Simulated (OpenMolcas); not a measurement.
# Cr³⁺ among point charges: CASSCF and CASPT2 levels and susceptibility

How does a field of 4 point charges split the states of Cr³⁺, and what χT follows?

The numbers are computed with OpenMolcas 26.06 (state-averaged CASSCF and CASPT2, spin-orbit coupling by RASSI with atomic mean-field integrals), except any that are marked as measured or tabulated.

**1. What is computed**

- Species: Cr³⁺ (chromium, Z = 24, 21 electrons)
- Basis: ANO-RCC-VDZP [5s4p2d1f], 34 functions
- Scalar Hamiltonian: DKH2, point nucleus
- Inactive shells: 1s 2s 2p 3s 3p
- Active space: 3 electrons in 5 orbitals (3d)
- Some configurations of this space: 3d³
- Orbitals: optimised for each spin and parity, averaged over all roots

The outer shells:

3d3
```
3d [↑ ][↑ ][↑ ][  ][  ]
```

The ion sits among 4 point charges of -1.3 e arranged as a tetrahedron (Td), 1.79 Å from the ion.

The work runs as a chain of OpenMolcas steps in one folder; each step below is one input file. The outputs are cut to the sections that carry results. Labels, J, g values, rates, χT and fits are worked out afterwards by a script from the matrices that RASSI stores.

**2. GATEWAY and SEWARD: basis and integrals**

File a.inp:

```
&GATEWAY
Coord
1

Cr 0.0 0.0 0.0
Basis=ANO-RCC-VDZP
Group=NoSym
NoMove
AngMom=0.0 0.0 0.0
AMFI
XField
4 Angstrom 0
1.033457 1.033457 1.033457 -1.300000
1.033457 -1.033457 -1.033457 -1.300000
-1.033457 1.033457 -1.033457 -1.300000
-1.033457 -1.033457 1.033457 -1.300000
&SEWARD
```

The log of the run:

```text
Basis set label: CR.ANO-RCC...5S4P2D1F.

      Electronic valence basis set:
      ------------------
      Associated Effective Charge  24.000000 au
      Associated Actual Charge     24.000000 au
      Nuclear Model: Point charge

      Shell  nPrim  nBasis  Cartesian Spherical Contaminant
         s      21       5        X
         p      15       4        X
         d      10       2                 X
         f       6       1                 X
                  Relativistic Douglas-Kroll-Hess integrals:
                    - DKH order of Hamiltonian: 2
                    - DKH order of Properties : 0
                  Atomic mean-field integrals
```

**3. CASSCF: quartets, 10 roots**

File a.inp:

```
&RASSCF
FileOrb=start.orb
Symmetry=1
Spin=4
nActEl=3 0 0
Inactive=9
Ras2=5
CIRoot=10 10 1
SDav=10
CIMx=300
Iter=120 100
PrWF=0.3
OrbListing=Nothing
MaxOrb=0
>>> COPY $Project.JobIph JOB001
```

start.orb holds the contracted functions of the basis, ordered by shell, or the orbitals of the step before.

The log of the run (excerpt; [...] marks lines left out):

```text
[...]
      Number of active orbitals                  5
[...]
      Spin quantum number                      1.5
[...]
      Active orbitals                            5
[...]
      Number of CSFs                            10
      Number of root(s) required                10
[...]
      Convergence after  8 iterations
[...]
      Natural orbitals and occupation numbers for root  1
      sym 1:   0.942892   0.057108   1.000000   0.057108   0.942892
      Natural orbitals and occupation numbers for root  2
      sym 1:   0.970296   0.029704   0.970296   0.029704   1.000000
      Natural orbitals and occupation numbers for root  3
      sym 1:   1.000000   0.104058   0.895942   0.895942   0.104058
::    RASSCF root number  1 Total energy:  -1052.38385699
::    RASSCF root number  2 Total energy:  -1052.38385699
::    RASSCF root number  3 Total energy:  -1052.38385699
[...]
::    RASSCF root number  7 Total energy:  -1052.36658399
::    RASSCF root number  8 Total energy:  -1052.29904294
::    RASSCF root number  9 Total energy:  -1052.29904294
::    RASSCF root number 10 Total energy:  -1052.29904294
```

**4. CASSCF: doublets, 40 roots**

File a.inp:

```
&RASSCF
FileOrb=start.orb
Symmetry=1
Spin=2
nActEl=3 0 0
Inactive=9
Ras2=5
CIRoot=40 40 1
SDav=40
CIMx=300
Iter=120 100
PrWF=0.3
OrbListing=Nothing
MaxOrb=0
>>> COPY $Project.JobIph JOB002
```

The log of the run (excerpt; [...] marks lines left out):

```text
[...]
      Number of active orbitals                  5
[...]
      Spin quantum number                      0.5
[...]
      Active orbitals                            5
[...]
      Number of CSFs                            40
      Number of root(s) required                40
[...]
      Convergence after  7 iterations
[...]
      Natural orbitals and occupation numbers for root  1
      sym 1:   0.255029   1.455275   0.842026   0.184864   0.262806
      Natural orbitals and occupation numbers for root  2
      sym 1:   0.205660   0.842026   1.455275   0.283602   0.213437
      Natural orbitals and occupation numbers for root  3
      sym 1:   0.444085   0.891597   0.429222   0.552739   0.682357
::    RASSCF root number  1 Total energy:  -1052.30375204
::    RASSCF root number  2 Total energy:  -1052.30375204
::    RASSCF root number  3 Total energy:  -1052.30095534
[...]
::    RASSCF root number 27 Total energy:  -1052.25974974
::    RASSCF root number 28 Total energy:  -1052.25974974
::    RASSCF root number 29 Total energy:  -1052.19552823
::    RASSCF root number 30 Total energy:  -1052.19552823
```

**5. State interaction with spin-orbit coupling**

File a.inp:

```
&RASSI
NrOfJobIphs=2 10 40
1 2 3 4 5 6 7 8 9 10
1 2 3 4 5 6 7 8 9 10 11 12 13 14 15 16 17 18 19 20 21 22 23 24 25 26 27
28 29 30 31 32 33 34 35 36 37 38 39 40
IphNames
JOB001
JOB002
EJob
SpinOrbit
DIPRint=1.0
SOCoupling=1000.0
Subsets=2
Property=9
'ANGMOM' 1 'ANGMOM' 2 'ANGMOM' 3 'MLTPL  1' 1 'MLTPL  1' 2 'MLTPL  1' 3
'AMFI' 1 'AMFI' 2 'AMFI' 3
SOProperty=3
'ANGMOM' 1 'ANGMOM' 2 'ANGMOM' 3
```

The log of the run (excerpt; [...] marks lines left out):

```text
SPIN-FREE ENERGIES:
  (Shifted by EMIN (a.u.) =      -1052.3838569889)
 SF State       Relative EMIN(au)   Rel lowest level(eV)    D:o, cm**(-1)      L_eff
     1             0.0000000000        0.0000000000              0.0000         3.0
     2             0.0000000000        0.0000000000              0.0000         3.0
     3             0.0000000000        0.0000000000              0.0000         3.0
     4             0.0077408363        0.2106388875           1698.9172         3.0
     5             0.0077408363        0.2106388875           1698.9172         3.0
     6             0.0077408363        0.2106388875           1698.9172         3.0
     7             0.0172729946        0.4700221272           3790.9841         3.0
    11             0.0801049476        2.1797666689          17581.0038         4.0
    12             0.0801049476        2.1797666689          17581.0038         4.0
    13             0.0829016514        2.2558688570          18194.8094         4.0
[...]
Eigenvalues of complex Hamiltonian:
   -----------------------------------
  (Shifted by EMIN (a.u.) =      -1052.3838569889)
 SO State       Relative EMIN(au)   Rel lowest level(eV)    D:o, cm**(-1)     J-value
     1            -0.0014390667        0.0000000000              0.0000         1.8
     2            -0.0014390667        0.0000000000              0.0000         2.0
     3            -0.0014390667        0.0000000000              0.0000         1.9
     4            -0.0014390667        0.0000000000              0.0000         1.9
     5            -0.0011090451        0.0089803447             72.4314         2.2
     6            -0.0011090451        0.0089803447             72.4314         2.2
     7             0.0004057439        0.0501998535            404.8891         2.8
     8             0.0004057439        0.0501998535            404.8891         2.8
     9             0.0004057439        0.0501998535            404.8891         2.8
    10             0.0004057439        0.0501998535            404.8891         3.1
    11             0.0015587830        0.0815756454            657.9520         3.4
[...]
```

These steps: 14 s of run time, 1 thread, shared host.

States without spin-orbit coupling:

```csv
state,degeneracy,E (cm-1),free-ion L (%)
4T1,3,0,F (100)
4T2,3,1699,F (100)
4A2,1,3791,F (100)
2E,2,17581,G (82)
2T2,3,18195,G (98)
2T1,3,18575,G (92)
4T1,3,18615,P (100)
2A1,1,19287,G (100)
2T1,3,23539,P (65)
2T1,3,24258,H (95)
2T2,3,24312,H (84)
2E,2,24824,H (88)
2T1,3,26062,H (63)
2E,2,26835,D (93)
2T2,3,27238,D (84)
2T1,3,41333,F (99)
2T2,3,41462,F (99)
2A2,1,41863,F (100)
2T2,3,64184,D (99)
2E,2,64645,D (100)
```

With spin-orbit coupling:

```tsv
E (cm-1)	Degeneracy	Label	2S+1	g
0.0	4	Γ8	4	
72.4	2	Γ7	4	1.38 1.38 1.38
404.9	4	Γ8	4	
658.0	2	Γ6	4	3.74 3.74 3.74
1901	2	Γ7	4	3.38 3.38 3.38
1933	4	Γ8	4	
2102	2	Γ6	4	1.74 1.74 1.74
2164	4	Γ8	4	
4164	4	Γ8	4	
17822	4	Γ8	2	
18292	2	Γ7	2	2.54 2.54 2.54
18612	4	Γ8	2	
18658	2	Γ6	4	2.58 2.58 2.58
18734	2	Γ6	2	0.67 0.67 0.67
18769	4	Γ8	4	
18998	4	Γ8	2	
19070	2	Γ7	4	2.66 2.66 2.66
19072	4	Γ8	4	
19598	2	Γ6	2	2.65 2.65 2.65
23719	2	Γ6	2	1.50 1.50 1.50
23883	4	Γ8	2	
24442	4	Γ8	2	
24647	4	Γ8	2	
24701	2	Γ6	2	3.74 3.74 3.74
```

Principal g values are given for doublets only; a zero marks a field direction without first-order Zeeman splitting.

Powder χT (cm³ K/mol): 0.17 at 2 K, 0.18 at 5 K, 0.20 at 10 K, 0.24 at 20 K, 0.36 at 50 K, 0.54 at 100 K, 0.71 at 150 K, 0.88 at 200 K, 1.03 at 250 K, 1.17 at 300 K.

A ligand-field fit to the states below 45000 cm-1 gives 10Dq = -2152 cm-1, B = 1136 cm-1 and C = 4298 cm-1 (C/B = 3.78), with a deviation of 74 cm-1.

**6. CASPT2: IPEA 0.25, imaginary shift 0.1 (closed shells correlated: 3s 3p)**

File a.inp:

```
>>> COPY JOB001 $Project.JobIph
&CASPT2
Multistate=10 1 2 3 4 5 6 7 8 9 10
NoMult
Frozen=5
IPEA=0.25
Imaginary=0.1
MaxIter=60
WThr=0.0 0.3 0.05
PrWF=0.5
NoMix
>>> COPY JOB002 $Project.JobIph
&CASPT2
Multistate=40 1 2 3 4 5 6 7 8 9 10 11 12 13 14 15 16 17 18 19 20 21 22
23 24 25 26 27 28 29 30 31 32 33 34 35 36 37 38 39 40
NoMult
Frozen=5
IPEA=0.25
Imaginary=0.1
MaxIter=60
WThr=0.0 0.3 0.05
PrWF=0.5
NoMix
```

The log of the run (excerpt; [...] marks lines left out):

```text
[...]
      Active orbitals                            5
[...]
      E2 (Variational):          -0.2564631431
      Total energy:           -1052.6403201320
[...]
::    CASPT2 Root  1     Total energy:  -1052.64032013
::    CASPT2 Root  2     Total energy:  -1052.63978223
[...]
::    CASPT2 Root 27     Total energy:  -1052.53617992
::    CASPT2 Root 28     Total energy:  -1052.53618785
::    CASPT2 Root 29     Total energy:  -1052.47574843
::    CASPT2 Root 30     Total energy:  -1052.47571768
```

This run took 5.3 s in all on 1 thread, shared host.

SS-CASPT2: lowest energy less the reference's lowest, -0.2565 hartree; reference weights 0.948 to 0.960.

States without spin-orbit coupling:

```csv
state,degeneracy,E (cm-1),free-ion L (%)
4T1,3,0,F (100)
4T2,3,1466,F (100)
4A2,1,4322,F (100)
2T2,3,15376,G (98)
4T1,3,15627,P (100)
2E,2,15639,G (82)
2T1,3,16014,G (92)
2A1,1,16512,G (100)
2T1,3,20291,P (65)
2T2,3,21872,H (84)
2E,2,22122,D (93)
2T1,3,22244,H (95)
2T2,3,22873,D (84)
2E,2,22916,H (88)
2T1,3,23993,H (63)
2T1,3,36143,F (99)
2T2,3,36264,F (99)
2A2,1,36728,F (100)
2T2,3,55660,D (99)
2E,2,56250,D (100)
```

With spin-orbit coupling:

| E (cm-1) | Degeneracy | Label | 2S+1 | g |
| --- | --- | --- | --- | --- |
| 0 | 4 | Γ8 | 4 |  |
| 82 | 2 | Γ7 | 4 | 1.43 1.43 1.43 |
| 410 | 4 | Γ8 | 4 |  |
| 670 | 2 | Γ6 | 4 | 3.61 3.61 3.61 |
| 1680 | 2 | Γ7 | 4 | 3.43 3.43 3.43 |
| 1730 | 4 | Γ8 | 4 |  |
| 1880 | 2 | Γ6 | 4 | 1.62 1.62 1.62 |
| 1950 | 4 | Γ8 | 4 |  |
| 4690 | 4 | Γ8 | 4 |  |
| 15490 | 2 | Γ7 | 2 | 2.54 2.54 2.54 |
| 15630 | 4 | Γ8 | 2 |  |
| 15680 | 2 | Γ6 | 4 | 2.66 2.66 2.66 |
| 15800 | 4 | Γ8 | 4 |  |
| 16060 | 4 | Γ8 | 4 |  |
| 16090 | 2 | Γ7 | 4 | 2.65 2.65 2.65 |
| 16130 | 4 | Γ8 | 2 |  |
| 16180 | 2 | Γ6 | 2 | 0.96 0.96 0.96 |
| 16430 | 4 | Γ8 | 2 |  |
| 16840 | 2 | Γ6 | 2 | 2.86 2.86 2.86 |
| 20490 | 2 | Γ6 | 2 | 1.53 1.53 1.53 |
| 20650 | 4 | Γ8 | 2 |  |
| 22170 | 4 | Γ8 | 2 |  |
| 22350 | 2 | Γ7 | 2 | 3.64 3.64 3.64 |
| 22390 | 4 | Γ8 | 2 |  |

Powder χT (cm³ K/mol): 0.16 at 2 K, 0.17 at 5 K, 0.19 at 10 K, 0.23 at 20 K, 0.34 at 50 K, 0.51 at 100 K, 0.69 at 150 K, 0.85 at 200 K, 1.01 at 250 K, 1.15 at 300 K.

A ligand-field fit to the states below 45000 cm-1 gives 10Dq = -2122 cm-1, B = 984 cm-1 and C = 3818 cm-1 (C/B = 3.88), with a deviation of 390 cm-1.

**7. The methods side by side**

A. CASSCF
B. SS-CASPT2, IPEA 0.25, imaginary shift 0.1 (closed shells correlated: 3s 3p)

```csv
method,ground state,first state of that spin (cm-1),first gap with spin-orbit (cm-1),χT at 300 K
A,4T1,4T2 1699,72.4,1.17
B,4T1,4T2 1466,81.6,1.15
```

**8. Outcome**

```
                                            quantity                                                                        value
                                              method  SS-CASPT2, IPEA 0.25, imaginary shift 0.1 (closed shells correlated: 3s 3p)
                              spin-free ground state                                              4T1, 3-fold in its orbital part
first state of the same spin within the active space                                                             4T2 at 1470 cm⁻¹
                                        lowest level                                                                    4-fold Γ8
                                          next level                                                                    81.6 cm⁻¹
                                         χT at 300 K                                                               1.15 cm³ K/mol
                           effective moment at 300 K                                                                      3.03 μB
```

Cost by method:

```csv
method,time of its own steps,time with the reference
A. CASSCF,14 s,14 s
"B. SS-CASPT2, IPEA 0.25, imaginary shift 0.1, +3s 3p",5.3 s,20 s
```

Times are of one thread on a shared host.

The spin-free ground state (4T1) comes to 100 % from free-ion F terms and keeps the highest spin of the shell. χT at 300 K is 1.15, against 1.88 cm³ K/mol for the spin alone, so orbital moment, zero-field splitting or mixing of spin states lowers it. A ligand-field fit to the states below 45000 cm-1 gives 10Dq = -2122 cm-1, B = 984 cm-1 and C = 3818 cm-1 (C/B = 3.88), with a deviation of 390 cm-1. CASPT2 does not keep the components of a term degenerate, and the means are used. Point charges leave out covalency, so the field and the spin state can differ from those of real complexes. Point charges carry no covalency, so the field is a model and not that of real ligands.
